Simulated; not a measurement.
# NbCN3: from a guess to a relaxed structure, part 2 of 2

The task: take a trial cell of NbCN3 to zero force and stress.

DFT PBE, scalar-relativistic, plane waves, PAW. Earlier steps stand in the parts before.

**4. Final relaxation**

The end of the coarse run is made exact in the group found at a tolerance of 0.06 Å and reduced to its primitive cell. The moments had died out, so spin is switched off.

input.yaml reads:

```yaml
crystal:
  lattice:
    - [2.5727529846, 1.4853796282, 2.6075450379]
    - [-2.5727529846, 1.4853796282, 2.6075450379]
    - [0.0, -2.9707592565, 2.6075450379]
  atoms:
    - { symbol: Nb, position: [0.4365910616, 0.4365910616, 0.4365910616] }
    - { symbol: C, position: [0.9829712266, 0.9829712266, 0.9829712266] }
    - { symbol: "N", position: [0.132339833, 0.6828590258, 0.132339833] }
    - { symbol: "N", position: [0.6828590258, 0.132339833, 0.132339833] }
    - { symbol: "N", position: [0.132339833, 0.132339833, 0.6828590258] }
basis:
  ecutwfc: 420
kpoints:
  mp_grid: { grid: [12, 12, 12] }
hamiltonian:
  xc: pbe
scf:
  occupations: { method: gaussian, width: 0.1 }
output:
  forces: true
  stress: true
  eigenvalues: true
relax:
  adjacent_minimum: "off"
  f_tol: 0.01
  max_steps: 80
  cell: { stress_tol: 0.05 }
```

Run with:

```console
$ dft run input.yaml --threads 1 --pin off --max-ram 2560MiB --backend cpu --events-out ev --progress --plain --runs-dir out
```

The program printed:

```text
Warning: RAYON_NUM_THREADS=1 ignored (pool sized by the plan → 1); use --threads N
Engine: dft, aarch64-unknown-linux-gnu
Pseudopotentials: kind: paw
Pseudopotential: Nb, paw, valence charge 13, recommended cutoff 420 eV (normal), Nb.paw
Pseudopotential: C, paw, valence charge 4, recommended cutoff 420 eV (normal), C.paw
Pseudopotential: N, paw, valence charge 5, recommended cutoff 420 eV (normal), N.paw
Functional definition: PBE
  parameter kappa = 0.804
  parameter beta = 0.06672455060314922
  exchange = pbe_x(kappa = kappa, mu = beta*pi^2/3)
  correlation = pbe_c(beta = beta)
Crystal: 5 atoms, lattice volume = 59.789 Å³
Basis set: ecut = 420 eV, 1167 PW (Γ), exchange–correlation on 54×54×54 points (8 copies of the dense FFT grid, shifted against one another)
Bands: 21, of which v1, the nominal top of the filled ones, is band 16 counted from 1 (15 counted from 0)
Symmetry: 6 space group operations
Space group: R3m (ITA 160), of the structure as read, at distance tolerance 3.9e-5 Å
k-points: 189 of 1728 (time reversal used)
Non-local potential: Nb, projectors of the file, l = 0: 3, l = 1: 2, l = 2: 2, l = 3: 1
Non-local potential: C, projectors of the file, l = 0: 2, l = 1: 2, l = 2: 1
Non-local potential: N, projectors of the file, l = 0: 2, l = 1: 2, l = 2: 1
PAW form: soft (Blöchl's): semilocal exchange-correlation on the pseudo side does not see the compensation charge
PAW one-centre angular grid: Nb, 590 points (default); XC on 64 Gauss nodes
PAW one-centre angular grid: C, 110 points (default); XC on 64 Gauss nodes
PAW one-centre angular grid: N, 110 points (default); XC on 64 Gauss nodes
Initial density: superposition of atomic densities (neutral atoms: chi_scale 0, normalization atom), corrected by the library's trained network
Initial wavefunctions: pseudopotential atomic-orbital guess
Functional: x = pbe(κ = 0.804, μ = 0.2195149727645171), c = pbe(β = 0.06672455060314922)
SCF iter   1: F=—  HF=-5954.506687 eV  |F-HF|=—  |Δ(HF+E_count)|=         —  Δρ=2.07e-2  dr2=4.50e-1  ethr=1.77e-3  ⟨swp⟩=5.9  Hψ=20146  notcnv=0
preconditioner: auto → Kerker (q_TF=auto, 2.458 Å⁻¹)  [metal: Δε(μ)=0.017 eV  Ē_g=10.387 eV  σ=0.100 eV  W_gap=0.09  n_scr=20 (ndim 8)  ℏωp=23.5 eV  f_vac=0.023  D(μ)=0.59/eV (n_scr^D=0)]
SCF iter   2: F=—  HF=-5954.442113 eV  |F-HF|=—  |Δ(HF+E_count)|=   6.46e-2  Δρ=9.17e-3  dr2=3.85e-2  ethr=1.41e-3  ⟨swp⟩=2.0  Hψ=6253  notcnv=0  defer=147
SCF iter   3: F=—  HF=-5954.436871 eV  |F-HF|=—  |Δ(HF+E_count)|=   5.24e-3  Δρ=3.68e-3  dr2=1.09e-2  ethr=1.20e-4  ⟨swp⟩=2.6  Hψ=6523  notcnv=0  defer=147
SCF iter   4: F=—  HF=-5954.435777 eV  |F-HF|=—  |Δ(HF+E_count)|=   1.09e-3  Δρ=1.60e-3  dr2=2.35e-3  ethr=3.39e-5  ⟨swp⟩=1.2  Hψ=4108  notcnv=0  defer=147
SCF iter   5: F=—  HF=-5954.435647 eV  |F-HF|=—  |Δ(HF+E_count)|=   1.31e-4  Δρ=4.56e-4  dr2=2.51e-4  ethr=7.33e-6  ⟨swp⟩=2.8  Hψ=7096  notcnv=0  defer=147
SCF iter   6: F=—  HF=-5954.435716 eV  |F-HF|=—  |Δ(HF+E_count)|=   6.86e-5  Δρ=1.49e-4  dr2=2.86e-5  ethr=7.83e-7  ⟨swp⟩=2.6  Hψ=6449  notcnv=0  defer=147
SCF iter   7: F=—  HF=-5954.435651 eV  |F-HF|=—  |Δ(HF+E_count)|=   6.47e-5  Δρ=4.98e-5  dr2=2.52e-6  ethr=8.93e-8  ⟨swp⟩=2.4  Hψ=6250  notcnv=0  defer=147
SCF iter   8: F=—  HF=-5954.435652 eV  |F-HF|=—  |Δ(HF+E_count)|=   1.62e-6  Δρ=1.83e-5  dr2=2.57e-7  ethr=7.88e-9  ⟨swp⟩=2.2  Hψ=5876  notcnv=0  defer=147
SCF iter   9: F=-5954.435653 eV  HF=-5954.435653 eV  |F-HF|=2.46e-8  |Δ(HF+E_count)|=   2.34e-7  Δρ=4.78e-6  dr2=1.76e-8  ethr=3.13e-10  ⟨swp⟩=9.1  Hψ=18570  notcnv=0
SCF 1 converged in 9 iterations: F = -5954.435653 eV  dr2 = 1.76e-8
relax step   1: F+E_penalty+E_count = -5954.43565271 eV  Δ(F+E_penalty+E_count) = +0.000e0 eV  max|allowed force component| = 1.797e-2 eV/Å  Δτ_max = 0.0000 Å  P = -0.260 GPa  Ω = 59.789 Å³  (9 SCF iters, dr2 threshold 1.00e-7 eV, accepted)
Crystal: 5 atoms, lattice volume = 59.294 Å³
Basis set: ecut = 420 eV, 1161 PW (Γ), exchange–correlation on 54×54×54 points (8 copies of the dense FFT grid, shifted against one another)
Initial density: handed on by an earlier stage of this run
Initial wavefunctions: those handed on with the density
iter 1 solved again at ethr=1.94e-6 eV; its pass at ethr=3.10e-3 eV (dr2=6.21e-4 eV) is discarded
SCF iter   1: F=—  HF=-5954.437525 eV  |F-HF|=—  |Δ(HF+E_count)|=         —  Δρ=1.11e-3  dr2=4.70e-4  ethr=1.94e-6  ⟨swp⟩=3.1  Hψ=26194  notcnv=0
preconditioner: auto → Kerker (q_TF=auto, 2.462 Å⁻¹)  [metal: Δε(μ)=0.013 eV  Ē_g=10.189 eV  σ=0.100 eV  W_gap=0.07  n_scr=20 (ndim 8)  ℏωp=23.6 eV  f_vac=0.026  D(μ)=0.76/eV (n_scr^D=0)]
SCF iter   2: F=—  HF=-5954.437474 eV  |F-HF|=—  |Δ(HF+E_count)|=   5.13e-5  Δρ=6.01e-4  dr2=1.52e-4  ethr=1.47e-6  ⟨swp⟩=2.3  Hψ=5706  notcnv=0
SCF iter   3: F=—  HF=-5954.437386 eV  |F-HF|=—  |Δ(HF+E_count)|=   8.80e-5  Δρ=2.99e-4  dr2=6.03e-5  ethr=4.73e-7  ⟨swp⟩=1.1  Hψ=4243  notcnv=0
SCF iter   4: F=—  HF=-5954.437387 eV  |F-HF|=—  |Δ(HF+E_count)|=   1.12e-6  Δρ=8.77e-5  dr2=7.18e-6  ethr=1.88e-7  ⟨swp⟩=2.4  Hψ=6221  notcnv=0
SCF iter   5: F=—  HF=-5954.437391 eV  |F-HF|=—  |Δ(HF+E_count)|=   3.53e-6  Δρ=4.28e-5  dr2=1.76e-6  ethr=2.24e-8  ⟨swp⟩=2.2  Hψ=6064  notcnv=0
SCF iter   6: F=-5954.437392 eV  HF=-5954.437392 eV  |F-HF|=1.97e-7  |Δ(HF+E_count)|=   1.18e-6  Δρ=1.23e-5  dr2=1.36e-7  ethr=1.17e-9  ⟨swp⟩=3.2  Hψ=16450  notcnv=0
SCF 2 converged in 6 iterations: F = -5954.437392 eV  dr2 = 1.36e-7
relax step   2: F+E_penalty+E_count = -5954.43739194 eV  Δ(F+E_penalty+E_count) = -1.739e-3 eV  max|allowed force component| = 2.781e-2 eV/Å  Δτ_max = 0.0074 Å  P = +0.126 GPa  Ω = 59.294 Å³  energy of the carried Pulay correction = +1.647e-3 eV  (6 SCF iters, dr2 threshold 3.75e-7 eV, accepted)
Crystal: 5 atoms, lattice volume = 59.497 Å³
iter 1 solved again at ethr=3.08e-7 eV; its pass at ethr=3.10e-3 eV (dr2=9.85e-5 eV) is discarded
SCF iter   1: F=—  HF=-5954.437011 eV  |F-HF|=—  |Δ(HF+E_count)|=         —  Δρ=4.38e-4  dr2=7.05e-5  ethr=3.08e-7  ⟨swp⟩=3.1  Hψ=25703  notcnv=0
preconditioner: auto → Kerker (q_TF=auto, 2.460 Å⁻¹)  [metal: Δε(μ)=0.021 eV  Ē_g=10.177 eV  σ=0.100 eV  W_gap=0.12  n_scr=20 (ndim 8)  ℏωp=23.6 eV  f_vac=0.028  D(μ)=0.76/eV (n_scr^D=0)]
SCF iter   2: F=—  HF=-5954.436924 eV  |F-HF|=—  |Δ(HF+E_count)|=   8.68e-5  Δρ=2.41e-4  dr2=2.41e-5  ethr=2.20e-7  ⟨swp⟩=2.1  Hψ=5438  notcnv=0
SCF iter   3: F=—  HF=-5954.436925 eV  |F-HF|=—  |Δ(HF+E_count)|=   6.29e-7  Δρ=1.18e-4  dr2=1.03e-5  ethr=7.54e-8  ⟨swp⟩=2.1  Hψ=6401  notcnv=0
SCF iter   4: F=—  HF=-5954.436925 eV  |F-HF|=—  |Δ(HF+E_count)|=   1.02e-7  Δρ=3.32e-5  dr2=1.08e-6  ethr=3.21e-8  ⟨swp⟩=2.9  Hψ=6573  notcnv=0
SCF iter   5: F=-5954.436925 eV  HF=-5954.436925 eV  |F-HF|=1.37e-7  |Δ(HF+E_count)|=   5.89e-7  Δρ=1.30e-5  dr2=1.76e-7  ethr=1.11e-9  ⟨swp⟩=6.0  Hψ=18211  notcnv=0
SCF 3 converged in 5 iterations: F = -5954.436925 eV  dr2 = 1.76e-7
relax step   3: F+E_penalty+E_count = -5954.43692529 eV  Δ(F+E_penalty+E_count) = +4.667e-4 eV  max|allowed force component| = 8.885e-3 eV/Å  Δτ_max = 0.0027 Å  P = -0.007 GPa  Ω = 59.497 Å³  energy of the carried Pulay correction = +9.686e-4 eV  (5 SCF iters, dr2 threshold 3.54e-7 eV, accepted)
Initial wavefunctions: pseudopotential atomic-orbital guess (no wavefunctions were taken with the density)
iter 1 solved again at ethr=3.55e-7 eV; its pass at ethr=3.10e-3 eV (dr2=1.14e-4 eV) is discarded
SCF iter   1: F=—  HF=-5954.436012 eV  |F-HF|=—  |Δ(HF+E_count)|=         —  Δρ=3.70e-5  dr2=3.13e-7  ethr=3.55e-7  ⟨swp⟩=3.0  Hψ=30683  notcnv=0
preconditioner: auto → Kerker (q_TF=auto, 2.460 Å⁻¹)  [metal: Δε(μ)=0.021 eV  Ē_g=10.178 eV  σ=0.100 eV  W_gap=0.11  n_scr=20 (ndim 8)  ℏωp=23.6 eV  f_vac=0.028  D(μ)=0.76/eV (n_scr^D=0)]
SCF iter   2: F=—  HF=-5954.435931 eV  |F-HF|=—  |Δ(HF+E_count)|=   8.05e-5  Δρ=1.94e-5  dr2=1.27e-7  ethr=9.79e-10  ⟨swp⟩=2.0  Hψ=6260  notcnv=0
SCF iter   3: F=—  HF=-5954.435932 eV  |F-HF|=—  |Δ(HF+E_count)|=   1.37e-7  Δρ=9.77e-6  dr2=6.35e-8  ethr=3.97e-10  ⟨swp⟩=2.3  Hψ=5129  notcnv=0
SCF iter   4: F=—  HF=-5954.435932 eV  |F-HF|=—  |Δ(HF+E_count)|=   7.85e-8  Δρ=3.22e-6  dr2=1.25e-8  ethr=1.99e-10  ⟨swp⟩=2.0  Hψ=5445  notcnv=0
SCF iter   5: F=—  HF=-5954.435932 eV  |F-HF|=—  |Δ(HF+E_count)|=   1.36e-8  Δρ=9.96e-7  dr2=6.79e-10  ethr=3.92e-11  ⟨swp⟩=2.0  Hψ=5645  notcnv=0
SCF iter   6: F=-5954.435932 eV  HF=-5954.435932 eV  |F-HF|=1.36e-11  |Δ(HF+E_count)|=  9.82e-11  Δρ=2.34e-7  dr2=2.66e-11  ethr=1.00e-12  ⟨swp⟩=4.0  Hψ=17862  notcnv=0
SCF 4 converged in 6 iterations: F = -5954.435932 eV  dr2 = 2.66e-11
relax step   4: F+E_penalty+E_count = -5954.43593164 eV  Δ(F+E_penalty+E_count) = +9.937e-4 eV  max|allowed force component| = 8.918e-3 eV/Å  Δτ_max = 0.0000 Å  P = -0.034 GPa  Ω = 59.497 Å³  stress off target by 6.20e-2 GPa  SCF on the basis re-selected at this cell (its energy is not comparable with the rows above)  (6 SCF iters)
basis re-selected at this cell: Δ(F+E_penalty+E_count) = +9.937e-4 eV, ΔP = -0.027 GPa vs the last step (what re-selecting the basis moved, of the pressure what is left beyond the Pulay correction that the steps carried, after the strain that the cell walked since its last selection, with what the two solves' SCF thresholds leave and, on support functions, any second-order correction that the steps lacked; it is no measure of the basis error at this ecutwfc). This SCF's stress stands 6.20e-2 GPa from its target on what of the cell is left free (relax.cell.stress_tol is 5.00e-2 GPa) and its largest allowed force component is 8.92e-3 eV/Å (relax.f_tol is 1.00e-2 eV/Å): not within both, so this SCF does not close the relaxation
Crystal: 5 atoms, lattice volume = 59.488 Å³
iter 1 solved again at ethr=7.71e-9 eV; its pass at ethr=3.10e-3 eV (dr2=2.47e-6 eV) is discarded
SCF iter   1: F=—  HF=-5954.436049 eV  |F-HF|=—  |Δ(HF+E_count)|=         —  Δρ=6.99e-5  dr2=2.32e-6  ethr=7.71e-9  ⟨swp⟩=2.0  Hψ=23540  notcnv=0
preconditioner: auto → Kerker (q_TF=auto, 2.460 Å⁻¹)  [metal: Δε(μ)=0.020 eV  Ē_g=10.179 eV  σ=0.100 eV  W_gap=0.11  n_scr=20 (ndim 8)  ℏωp=23.6 eV  f_vac=0.027  D(μ)=0.76/eV (n_scr^D=0)]
SCF iter   2: F=—  HF=-5954.435967 eV  |F-HF|=—  |Δ(HF+E_count)|=   8.17e-5  Δρ=3.43e-5  dr2=4.03e-7  ethr=7.25e-9  ⟨swp⟩=2.3  Hψ=5841  notcnv=0
SCF iter   3: F=—  HF=-5954.435967 eV  |F-HF|=—  |Δ(HF+E_count)|=   4.87e-8  Δρ=1.78e-5  dr2=1.06e-7  ethr=1.26e-9  ⟨swp⟩=2.4  Hψ=6125  notcnv=0
SCF iter   4: F=—  HF=-5954.435967 eV  |F-HF|=—  |Δ(HF+E_count)|=   8.44e-9  Δρ=8.20e-6  dr2=2.60e-8  ethr=3.33e-10  ⟨swp⟩=1.0  Hψ=4053  notcnv=0
SCF iter   5: F=-5954.435967 eV  HF=-5954.435967 eV  |F-HF|=6.37e-11  |Δ(HF+E_count)|=  9.73e-10  Δρ=1.88e-6  dr2=1.43e-9  ethr=3.01e-11  ⟨swp⟩=5.0  Hψ=14175  notcnv=0
SCF 5 converged in 5 iterations: F = -5954.435967 eV  dr2 = 1.43e-9
relax step   5: F+E_penalty+E_count = -5954.43596695 eV  Δ(F+E_penalty+E_count) = -3.532e-5 eV  max|allowed force component| = 6.716e-3 eV/Å  Δτ_max = 0.0003 Å  P = -0.007 GPa  Ω = 59.488 Å³  energy of the carried Pulay correction = +2.797e-5 eV  (5 SCF iters, dr2 threshold 9.63e-9 eV, accepted)
iter 1 solved again at ethr=3.36e-7 eV; its pass at ethr=3.10e-3 eV (dr2=1.08e-4 eV) is discarded
SCF iter   1: F=—  HF=-5954.436031 eV  |F-HF|=—  |Δ(HF+E_count)|=         —  Δρ=3.34e-6  dr2=4.72e-9  ethr=3.36e-7  ⟨swp⟩=3.0  Hψ=30693  notcnv=0
eigensolver tolerance schedule: the retry pair's looser diagonalisation over-reported the residual by 22767.06 of it (diagonalisation noise at an unbounded share of the residual, at the tolerance the schedule requests for it); recorded, not acted on — ethr = c·dr2/N_el stays at c = 1.0e-1
preconditioner: auto → Kerker (q_TF=auto, 2.460 Å⁻¹)  [metal: Δε(μ)=0.021 eV  Ē_g=10.179 eV  σ=0.100 eV  W_gap=0.12  n_scr=20 (ndim 8)  ℏωp=23.6 eV  f_vac=0.027  D(μ)=0.76/eV (n_scr^D=0)]
SCF iter   2: F=—  HF=-5954.435950 eV  |F-HF|=—  |Δ(HF+E_count)|=   8.11e-5  Δρ=1.84e-6  dr2=2.50e-9  ethr=1.48e-11  ⟨swp⟩=3.8  Hψ=10399  notcnv=0
SCF iter   3: F=—  HF=-5954.435950 eV  |F-HF|=—  |Δ(HF+E_count)|=  1.18e-10  Δρ=1.01e-6  dr2=5.31e-10  ethr=7.82e-12  ⟨swp⟩=1.1  Hψ=3996  notcnv=0
SCF iter   4: F=—  HF=-5954.435950 eV  |F-HF|=—  |Δ(HF+E_count)|=  1.75e-10  Δρ=4.34e-7  dr2=1.13e-10  ethr=1.66e-12  ⟨swp⟩=2.0  Hψ=5881  notcnv=0
SCF iter   5: F=—  HF=-5954.435950 eV  |F-HF|=—  |Δ(HF+E_count)|=  4.91e-11  Δρ=2.58e-7  dr2=5.63e-11  ethr=1.00e-12  ⟨swp⟩=5.1  Hψ=14426  notcnv=0
SCF iter   6: F=-5954.435950 eV  HF=-5954.435950 eV  |F-HF|=0.00e0  |Δ(HF+E_count)|=  7.28e-12  Δρ=1.40e-7  dr2=1.02e-11  ethr=1.00e-12  ⟨swp⟩=4.0  Hψ=12495  notcnv=0
SCF 6 converged in 6 iterations: F = -5954.435950 eV  dr2 = 1.02e-11
relax step   6: F+E_penalty+E_count = -5954.43595032 eV  Δ(F+E_penalty+E_count) = +1.664e-5 eV  max|allowed force component| = 6.730e-3 eV/Å  Δτ_max = 0.0000 Å  P = -0.007 GPa  Ω = 59.488 Å³  stress off target by 1.75e-2 GPa  SCF on the basis re-selected at this cell (its energy is not comparable with the rows above)  (6 SCF iters)
basis re-selected at this cell: Δ(F+E_penalty+E_count) = +1.664e-5 eV, ΔP = -0.000 GPa vs the last step (what re-selecting the basis moved, of the pressure what is left beyond the Pulay correction that the steps carried, after the strain that the cell walked since its last selection, with what the two solves' SCF thresholds leave and, on support functions, any second-order correction that the steps lacked; it is no measure of the basis error at this ecutwfc). This SCF's stress stands 1.75e-2 GPa from its target on what of the cell is left free (relax.cell.stress_tol is 5.00e-2 GPa) and its largest allowed force component is 6.73e-3 eV/Å (relax.f_tol is 1.00e-2 eV/Å): within both
SCF converged after 6 iterations
Free energy (F): -5954.435950 eV
Harris-Foulkes:  -5954.435950 eV  (|F-HF|=0.00e0)
Internal energy: -5954.432127 eV  (E = F + TS)
E sigma→0 (E₀):  -5954.434039 eV
Entropy (-TS):   -0.003824 eV (-0.765 meV/atom)
Fermi energy:    9.180474 eV
--- Per-component energies (eV) ---
  E_band       = -198.578219
  E_kinetic    = 875.007393
  E_local      = -1896.792527  (includes V_loc(G=0)·N_el)
  E_nonlocal   = 283.761947
  E_hartree    = 603.733407
  E_xc         = -400.378312
  E_vxc        = -496.739849  (∫ρ·V_xc dr)
  E_paw        = -3554.247877  (= ΣΔE_a)
  E_vpaw       = -171.282286  (= ΣTr[D̂ρ^β])
  E_aug_tail   = 0.000308  (compensation charges beyond the density's cutoff)
  E_ewald      = -1865.516465
  E_smearing   = -0.003824  (= −TS)
  E_closure    = -0.000000  (closes the sum)
  Σ components = -5954.435950   (vs F -5954.435950, Δ=0.00e0)
--- Forces (eV/Å), atoms counted from 1 ---
  atom   1  Nb     0.00000000    -0.00000000     0.00672897
  atom   2  C      0.00000000    -0.00000000     0.00207875
  atom   3  N     -0.00349489     0.00201778    -0.00293705
  atom   4  N      0.00349489     0.00201778    -0.00293705
  atom   5  N      0.00000000    -0.00403555    -0.00293705
  max |Σ_I F_I| component: 3.42e-6 eV/Å
--- Stress (GPa, compression-positive) ---
       -0.017501      -0.000000       0.000000
        0.000000      -0.017501      -0.000000
        0.000000      -0.000000       0.013697
  P = ⅓ Tr σ = -0.0071 GPa (-0.071 kbar)
--- Band table (eV; the first three rows and the last of 189) ---
  k-point 0: bands = ["-47.0806", "-23.3075", "-23.2120", "-23.2120", "-10.7149", "-6.0911", "-6.0911", "0.5303", "1.8030", "1.8030", "3.9341", "4.5581", "4.5581", "7.8325", "7.8325", "8.8751", "9.0295", "11.3244", "11.3244", "12.2334", "12.9198"]
  k-point 1: bands = ["-47.0805", "-23.3085", "-23.2138", "-23.2116", "-10.6973", "-6.1240", "-6.0966", "0.5493", "1.8283", "1.8460", "3.8035", "4.5813", "4.7059", "7.6262", "7.7467", "8.8986", "9.0633", "11.2430", "11.4843", "12.3773", "12.8017"]
  k-point 2: bands = ["-47.0802", "-23.3117", "-23.2185", "-23.2105", "-10.6480", "-6.2146", "-6.1115", "0.6030", "1.8999", "1.9642", "3.5801", "4.6496", "4.9760", "7.2355", "7.4991", "8.6181", "9.3895", "11.1188", "11.8488", "12.3839", "12.8398"]
  k-point 188: bands = ["-47.0759", "-23.3550", "-23.2355", "-23.2355", "-10.2192", "-6.5055", "-6.5055", "1.1974", "1.4361", "2.2640", "2.2640", "5.3868", "5.3868", "7.9166", "7.9166", "9.2900", "9.6739", "10.4622", "10.4622", "12.0355", "14.4004"]
--- Relaxed structure (4 steps of the walk, 4 accepted, 2 SCFs on fresh bases) ---
  F+E_penalty+E_count = -5954.43595032 eV   max|allowed force component| = 6.730e-3 eV/Å   (the final SCF, on the basis selected at the relaxed cell)
  cell:  # Å, volume = 59.4876 Å³
    - [2.570975223738259, 1.4843532374885364, 2.5980040358518597]
    - [-2.570975223738259, 1.4843532374885364, 2.5980040358518597]
    - [-4.881315995676955e-34, -2.96870647502689, 2.598004035823397]
  atoms:
    - { symbol: Nb, position: [0.4372100125803979, 0.4372100125803979, 0.43721001258039793] }
    - { symbol: C, position: [0.9827404979432065, 0.9827404979432065, 0.9827404979432066] }
    - { symbol: N, position: [0.1322941812773762, 0.6825621069216432, 0.1322941812773762] }
    - { symbol: N, position: [0.6825621069216432, 0.1322941812773762, 0.1322941812773762] }
    - { symbol: N, position: [0.13229418127737602, 0.13229418127737602, 0.6825621069216432] }
```

It took 2.7 min on 1 thread of Arm Neoverse V2, shared host; peak memory 0.52 GiB.

The steps of the relaxation:

```csv
step,E - E(step 1) (eV/cell),largest force component (eV/Å),pressure (GPa),volume (Å³)
1,0.0000,0.0180,-0.26,59.79
2,-0.0017,0.0278,0.13,59.29
3,-0.0013,0.0089,-0.01,59.50
4,-0.0003,0.0089,-0.03,59.50
5,-0.0003,0.0067,-0.01,59.49
6,-0.0003,0.0067,-0.01,59.49
```

Step 1 is the start. Steps 4, 6 each repeat the geometry before them on a plane-wave basis chosen anew, so the energy can jump there without any move.

Lengths and angles in the start's conventional setting:

|  | before | after | change |
| --- | --- | --- | --- |
| a (Å) | 5.146 | 5.142 | -0.1 % |
| b (Å) | 5.146 | 5.142 | -0.1 % |
| c (Å) | 7.823 | 7.794 | -0.4 % |
| volume (Å³/atom) | 11.96 | 11.90 | -0.5 % |
| shortest distance (Å) | 1.335 | 1.335 | 0.0 % |
| space group (0.01 Å) | R3m | R3m | same |

The run keeps the 6 symmetry operations of the start, so it could not have lowered the symmetry.

**5. Outcome**

This closing draws on all 2 parts. Changes of volume or cell count from the first structure of part 1.

| quantity | value |
| --- | --- |
| symmetry at the end (tolerance 0.05 Å) | space group R3m (No. 160) |
| conventional cell | a = 5.142 Å, b = 5.142 Å, c = 7.794 Å, α = 90.00°, β = 90.00°, γ = 120.00° |
| volume | 11.90 Å³/atom |
| energy over the elements (uncorrected; H, N, O, F and Cl as molecules) | +0.17 eV/atom |
| gap on the mesh | none (metal) |

In words: The space group R3m (No. 160) is kept, and the volume per atom shrinks by 16.3 % from the first guess. The formation energy is positive, so the separate elements lie lower. No finished test with a distortion of lower symmetry is shown, so the end may be a saddle point. Where forces pass 15 eV/Å atoms stand far too close, the PAW spheres overlap strongly and those numbers are rough. Other magnetic orders were not searched.
